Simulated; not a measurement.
# CHBGe (singlet): B2PLYP, RKS PBE0, RPA-PBE over vertical spin and charge gaps and displaced geometries, cc-pVDZ

Aim: run CHBGe (singlet) with these functionals over vertical spin and charge gaps and displaced geometries, and hold them against the top wave-function level at the same points.

Program: an electronic-structure code, Gaussian basis. Level of theory: cc-pVDZ, all electrons in the functionals, frozen cores in the correlation of double hybrids and RPA. These are calculated values, not measurements.

To be run: B2PLYP, RKS PBE0, RPA-PBE, at charge 0, singlet; charge 0, triplet; charge 1, doublet; displaced geometry v1; displaced geometry v2 (not every functional at every point).

17 further runs of the same task are left out: 6 that didn't finish, 11 set aside as unsound or not needed.

## (1) The system

The geometry is a PBE0/def2-TZVP stationary point (not a proven minimum). No spin-orbit coupling is included. The filled d shell of Ge may be among the frozen orbitals whatever the setting's name suggests; the logs give the count.

4 atoms, charge 0, spin multiplicity 1.

Atoms are counted from 1 here; the program's logs count them from 0.

Bond lengths: B1–Ge2 1.841 Å, B1–H4 1.178 Å, Ge2–C3 1.775 Å. Angles: Ge2–B1–H4 180.0°, B1–Ge2–C3 180.0°.

No dispersion term is added.

The geometry shown and the zero of energy belong to the point charge 0, singlet. The yardstick, UCCSD(T), and other wave-function levels (R restricted, U unrestricted, valence and pair active spaces) come from earlier runs.

## (2) B2PLYP, charge 0, singlet

in.yaml

```yaml
crystal:
  periodic: [false, false, false]
  atoms:
    - {symbol: B, position_ang: [0.000000, 0.000000, 1.070100]}
    - {symbol: Ge, position_ang: [0.000000, 0.000000, -0.771300]}
    - {symbol: C, position_ang: [0.000000, 0.000000, -2.546700]}
    - {symbol: H, position_ang: [0.000000, 0.000000, 2.247900]}
basis:
  gaussian: {orbitals: cc-pVDZ}
magnetization: {spin_polarized: true, initial_magnetization: 0}
hamiltonian: {xc: {name: B2PLYP}}
correlation: {electrons: outside_noble_gas}
```

Run with:

```console
$ dft run in.yaml --threads 1 --pin off --events-out ev --progress --plain --max-ram 2393MiB
```

What it wrote:

```text
Functional definition: B2PLYP
  name "B2PLYP"
  cite "Grimme, J. Chem. Phys. 124, 034108 (2006) doi:10.1063/1.2148954"
  cite "Becke, Phys. Rev. A 38, 3098 (1988) doi:10.1103/PhysRevA.38.3098"
  cite "Lee, Yang & Parr, Phys. Rev. B 37, 785 (1988) doi:10.1103/PhysRevB.37.785"
  parameter a = 0.53
  parameter c = 0.27
  exchange = (1 - a)*b88_x + a*exact_x
  correlation = (1 - c)*lyp_c + c*(mp2_os + mp2_ss)
639 factors; integrals over basis functions are off by at most 1.1e-3 eV
mean field evaluation 1: about -58216.9775 eV, gradient 3.0e1 eV
mean field evaluation 2: about -58217.0069 eV, gradient 3.0e1 eV
mean field evaluation 4: about -58222.1988 eV, gradient 1.0e1 eV
mean field evaluation 8: about -58222.9714 eV, gradient 3.6e-1 eV
mean field evaluation 16: about -58222.9739 eV, gradient 1.1e-4 eV
mean field evaluation 32: about -58223.0685 eV, gradient 7.0e-1 eV
mean field evaluation 64: about -58223.6419 eV, gradient 5.4e-4 eV
mean field evaluation 96: about -58223.6419 eV, gradient 9.0e-6 eV
mean field evaluation 128: about -58222.5306 eV, gradient 5.0e0 eV
mean field evaluation 160: about -58219.5412 eV, gradient 1.9e1 eV
mean field evaluation 192: about -58220.6968 eV, gradient 4.1e0 eV
mean field -58223.64187002 eV, -2139.6793733215 hartree, gradient 2.6e-6 eV, S^2 1.233100; 14 other end points of the search recorded, 0 dependent functions left out
16 core orbitals not correlated: weight in the atoms' cores, before any rotation towards them, 0.996 or more for the frozen orbitals, at most 0.003 for the correlated occupied ones
reference -58223.64199175 eV, -2139.6793777948 hartree; 6, 6 occupied and 38, 38 virtual orbitals, 639 factors
second order -8.71013149 eV of doubles, -0.00000000 eV of singles
Total energy: -58225.99372725 eV, -2139.7658024805 hartree
```

It took 21 s on 1 thread of Arm Neoverse V2, shared host.

From the report: ⟨S²⟩ of the determinant 1.233 (pure singlet: 0.00). The determinant is far from a pure spin state, so its energy mixes those of several spin states (harmless only where they are near-degenerate, as at dissociation).

## (3) B2PLYP, charge 0, triplet

Edit in.yaml of step 2 so:

```diff
@@ -9,3 +9,3 @@
   gaussian: {orbitals: cc-pVDZ}
-magnetization: {spin_polarized: true, initial_magnetization: 0}
+magnetization: {spin_polarized: true, initial_magnetization: 2}
 hamiltonian: {xc: {name: B2PLYP}}
```

Launched as before.

What it wrote (excerpt; [...] marks lines left out):

```text
Functional definition: B2PLYP
  name "B2PLYP"
  cite "Grimme, J. Chem. Phys. 124, 034108 (2006) doi:10.1063/1.2148954"
  cite "Becke, Phys. Rev. A 38, 3098 (1988) doi:10.1103/PhysRevA.38.3098"
  cite "Lee, Yang & Parr, Phys. Rev. B 37, 785 (1988) doi:10.1103/PhysRevB.37.785"
[...]
639 factors; integrals over basis functions are off by at most 1.1e-3 eV
[...]
mean field -58222.83854093 eV, -2139.6498515216 hartree, gradient 1.8e-6 eV, S^2 2.360299; 11 other end points of the search recorded, 0 dependent functions left out
16 core orbitals not correlated: weight in the atoms' cores, before any rotation towards them, 0.998 or more for the frozen orbitals, at most 0.003 for the correlated occupied ones
reference -58222.83866404 eV, -2139.6498560458 hartree; 7, 5 occupied and 37, 39 virtual orbitals, 639 factors
second order -8.29738424 eV of doubles, -0.00000000 eV of singles
Total energy: -58225.07895778 eV, -2139.7321853225 hartree
```

Wall time 16 s (1 thread of Arm Neoverse V2, shared host).

From the report: ⟨S²⟩ of the determinant 2.360 (pure triplet: 2.00).

From charge 0, singlet: +88.3 kJ/mol.

## (4) B2PLYP, charge 1, doublet

Edit in.yaml of step 3 so:

```diff
@@ -9,3 +9,4 @@
   gaussian: {orbitals: cc-pVDZ}
-magnetization: {spin_polarized: true, initial_magnetization: 2}
+total_charge: 1
+magnetization: {spin_polarized: true, initial_magnetization: 1}
 hamiltonian: {xc: {name: B2PLYP}}
```

Same command.

What it wrote (excerpt; [...] marks lines left out):

```text
Functional definition: B2PLYP
  name "B2PLYP"
  cite "Grimme, J. Chem. Phys. 124, 034108 (2006) doi:10.1063/1.2148954"
  cite "Becke, Phys. Rev. A 38, 3098 (1988) doi:10.1103/PhysRevA.38.3098"
  cite "Lee, Yang & Parr, Phys. Rev. B 37, 785 (1988) doi:10.1103/PhysRevB.37.785"
[...]
639 factors; integrals over basis functions are off by at most 1.1e-3 eV
[...]
mean field -58214.92614113 eV, -2139.3590761925 hartree, gradient 1.6e-6 eV, S^2 2.195205; 9 other end points of the search recorded, 0 dependent functions left out
16 core orbitals not correlated: weight in the atoms' cores, before any rotation towards them, 0.996 or more for the frozen orbitals, at most 0.003 for the correlated occupied ones
reference -58214.92626909 eV, -2139.3590808947 hartree; 6, 5 occupied and 38, 39 virtual orbitals, 639 factors
second order -6.59522127 eV of doubles, -0.00000000 eV of singles
Total energy: -58216.70697883 eV, -2139.4245207707 hartree
```

Run time: 18 s. Hardware: 1 thread of Arm Neoverse V2, shared host.

From the report: ⟨S²⟩ of the determinant 2.195 (pure doublet: 0.75). The determinant is far from a pure spin state, so its energy mixes those of several spin states (harmless only where they are near-degenerate, as at dissociation).

From charge 0, singlet: +896.0 kJ/mol.

## (5) B2PLYP, displaced geometry v1

in.yaml

```yaml
crystal:
  periodic: [false, false, false]
  atoms:
    - {symbol: B, position_ang: [0.002337, -0.001845, 1.092321]}
    - {symbol: Ge, position_ang: [0.001504, -0.017987, -0.760232]}
    - {symbol: C, position_ang: [0.049468, 0.041323, -2.578245]}
    - {symbol: H, position_ang: [-0.053309, -0.021491, 2.246157]}
basis:
  gaussian: {orbitals: cc-pVDZ}
magnetization: {spin_polarized: true, initial_magnetization: 0}
hamiltonian: {xc: {name: B2PLYP}}
correlation: {electrons: outside_noble_gas}
```

Same command.

What it wrote (excerpt; [...] marks lines left out):

```text
Functional definition: B2PLYP
  name "B2PLYP"
  cite "Grimme, J. Chem. Phys. 124, 034108 (2006) doi:10.1063/1.2148954"
  cite "Becke, Phys. Rev. A 38, 3098 (1988) doi:10.1103/PhysRevA.38.3098"
  cite "Lee, Yang & Parr, Phys. Rev. B 37, 785 (1988) doi:10.1103/PhysRevB.37.785"
[...]
639 factors; integrals over basis functions are off by at most 1.1e-3 eV
[...]
mean field -58223.67384543 eV, -2139.6805483958 hartree, gradient 1.9e-6 eV, S^2 1.291604; 12 other end points of the search recorded, 0 dependent functions left out
16 core orbitals not correlated: weight in the atoms' cores, before any rotation towards them, 0.996 or more for the frozen orbitals, at most 0.002 for the correlated occupied ones
reference -58223.67396748 eV, -2139.6805528812 hartree; 6, 6 occupied and 38, 38 virtual orbitals, 639 factors
second order -8.68735342 eV of doubles, -0.00000000 eV of singles
Total energy: -58226.01955290 eV, -2139.7667515556 hartree
```

It took 21 s on 1 thread of Arm Neoverse V2, shared host.

From the report: ⟨S²⟩ of the determinant 1.292 (pure singlet: 0.00). The determinant is far from a pure spin state, so its energy mixes those of several spin states (harmless only where they are near-degenerate, as at dissociation).

From charge 0, singlet: -2.5 kJ/mol.

## (6) B2PLYP, displaced geometry v2

in.yaml

```yaml
crystal:
  periodic: [false, false, false]
  atoms:
    - {symbol: B, position_ang: [0.064568, 0.023749, 1.060941]}
    - {symbol: Ge, position_ang: [-0.100306, 0.032123, -0.768865]}
    - {symbol: C, position_ang: [-0.023685, -0.000301, -2.552445]}
    - {symbol: H, position_ang: [0.059423, -0.055571, 2.260369]}
basis:
  gaussian: {orbitals: cc-pVDZ}
magnetization: {spin_polarized: true, initial_magnetization: 0}
hamiltonian: {xc: {name: B2PLYP}}
correlation: {electrons: outside_noble_gas}
```

Launched as before.

What it wrote (excerpt; [...] marks lines left out):

```text
Functional definition: B2PLYP
  name "B2PLYP"
  cite "Grimme, J. Chem. Phys. 124, 034108 (2006) doi:10.1063/1.2148954"
  cite "Becke, Phys. Rev. A 38, 3098 (1988) doi:10.1103/PhysRevA.38.3098"
  cite "Lee, Yang & Parr, Phys. Rev. B 37, 785 (1988) doi:10.1103/PhysRevB.37.785"
[...]
639 factors; integrals over basis functions are off by at most 1.0e-3 eV
[...]
mean field -58223.64031908 eV, -2139.6793163252 hartree, gradient 2.7e-6 eV, S^2 1.243430; 14 other end points of the search recorded, 0 dependent functions left out
16 core orbitals not correlated: weight in the atoms' cores, before any rotation towards them, 0.996 or more for the frozen orbitals, at most 0.003 for the correlated occupied ones
reference -58223.64044050 eV, -2139.6793207874 hartree; 6, 6 occupied and 38, 38 virtual orbitals, 639 factors
second order -8.71204169 eV of doubles, -0.00000000 eV of singles
Total energy: -58225.99269175 eV, -2139.7657644266 hartree
```

Wall time 63 s (1 thread of Arm Neoverse V2, shared host).

From the report: ⟨S²⟩ of the determinant 1.243 (pure singlet: 0.00). The determinant is far from a pure spin state, so its energy mixes those of several spin states (harmless only where they are near-degenerate, as at dissociation).

From charge 0, singlet: +0.1 kJ/mol.

## (7) RKS PBE0, charge 0, singlet

in.yaml

```yaml
crystal:
  periodic: [false, false, false]
  atoms:
    - {symbol: B, position_ang: [0.000000, 0.000000, 1.070100]}
    - {symbol: Ge, position_ang: [0.000000, 0.000000, -0.771300]}
    - {symbol: C, position_ang: [0.000000, 0.000000, -2.546700]}
    - {symbol: H, position_ang: [0.000000, 0.000000, 2.247900]}
basis:
  gaussian: {orbitals: cc-pVDZ}
hamiltonian: {xc: {name: PBE0}}
```

Same command.

What it wrote:

```text
Functional definition: PBE0
  name "PBE0"
  cite "Adamo & Barone, J. Chem. Phys. 110, 6158 (1999) doi:10.1063/1.478522"
  cite "Perdew, Burke & Ernzerhof, Phys. Rev. Lett. 77, 3865 (1996) doi:10.1103/PhysRevLett.77.3865"
  parent pbe
  parameter a = 0.25
  parameter kappa = 0.804
  parameter beta = 0.06672455060314922
  exchange = (1 - a)*pbe_x(kappa = kappa, mu = beta*pi^2/3) + a*exact_x
  correlation = pbe_c(beta = beta)
639 factors; integrals over basis functions are off by at most 1.1e-3 eV
mean field evaluation 1: about -58221.1286 eV, gradient 5.3e1 eV
mean field evaluation 2: about -58113.8601 eV, gradient 1.4e2 eV
mean field evaluation 4: about -58227.5179 eV, gradient 2.5e1 eV
mean field evaluation 8: about -58229.6901 eV, gradient 6.1e-1 eV
mean field evaluation 16: about -58229.6915 eV, gradient 7.3e-4 eV
mean field -58229.69149941 eV, -2139.9016931007 hartree, gradient 7.9e-5 eV, S^2 0.000000; 0 other end points of the search recorded, 0 dependent functions left out
reference -58229.69151912 eV, -2139.9016938250 hartree; 22, 22 occupied and 38, 38 virtual orbitals, 639 factors
Total energy: -58229.69151912 eV, -2139.9016938250 hartree
```

It took 1.4 s on 1 thread of Arm Neoverse V2, shared host.

[end of part 1 of 2]
